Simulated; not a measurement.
CdPbS2 under changes of volume

One of the cells (23.851 Å³/atom); the others are scaled copies at fixed shape and fractional positions:

```
Pb Cd S
1.0
     2.03929    1.17738    6.62259
    -2.03929    1.17738    6.62259
     0.00000   -2.35477    6.62259
Pb Cd S
1 1 2
Direct
  0.50000 0.50000 0.50000
  0.00000 0.00000 0.00000
  0.25872 0.25872 0.25872
  0.74128 0.74128 0.74128
```

The cell comes from a database or a generator and needn't be the stable form of this composition.

| Property | Result |
| --- | --- |
| Program | unnamed code |
| Functional | LDA |
| Potentials or basis | built-in PAW |
| Cutoff | 420 eV (not typed: the program's choice for these potentials) |
| k mesh | 8 × 8 × 8 |
| Occupations | fermi-dirac, width 0.05 eV |
| Spin | no spin polarisation |

| volume (Å³/atom) | energy over the lowest point (meV/atom) | pressure (GPa) | gap on the mesh (eV) | largest force (eV/Å) |
| --- | --- | --- | --- | --- |
| 22.420 | 0.00 | -1.9 | 0.70 | 0.089 |
| 22.897 | 7.75 | -3.3 | 0.73 | 0.083 |
| 23.374 | ? | ? | ? | ? |
| 23.851 | 34.45 | -5.6 | 0.80 | 0.069 |
| 24.329 | 52.55 | -6.5 | 0.82 | 0.062 |
| 24.806 | 73.34 | -7.4 | 0.84 | 0.055 |
| 25.283 | 96.48 | -8.1 | 0.86 | 0.047 |

Q: What does the run at 23.374 Å³/atom give?

A: Energy over the lowest point 19.38 meV/atom; pressure -4.5 GPa; gap on the mesh 0.77 eV; largest force 0.076 eV/Å.

Worked out: A Birch-Murnaghan fit of order 3 (a polynomial in V^(-2/3)) to the other rows has its minimum at 21.85 Å³/atom, just outside them, with B0 = V·E''(V) = 78 GPa and B' = 4.6 at fixed shape and positions, which overstates the stiffness. It gives 19.38 meV/atom at 23.374 Å³/atom, against the run's 19.38, and -dE/dV = -4.5 GPa, against -4.5. A parabola through the other rows of the gap, of slope 1.5 eV per unit of ln V there, gives 0.77 eV, against the run's 0.77.

Energies are extrapolated to zero smearing.

Caveats: spin-orbit coupling is left out, which as a rule narrows the gap of such compounds by several tenths of an eV; the PAW data sets come from PBE, with cores solved anew for the run's functional, which leaves a small shift of forces and pressure.

A mesh can miss the band edges.

Time and hardware: 7 timed runs behind this (LDA single point; inputs of 4 atoms) needed 4.2 to 5.8 s of wall time each (median 4.5 s), on 2 threads of Intel Xeon Platinum 8259CL (Skylake/Cascade Lake). Launch command: `dft run input.yaml --threads 2 --pin off --max-ram 5632MiB --backend cpu --events-out ev --progress --plain --runs-dir out`. The hosts were shared with other jobs. The program was a development build.
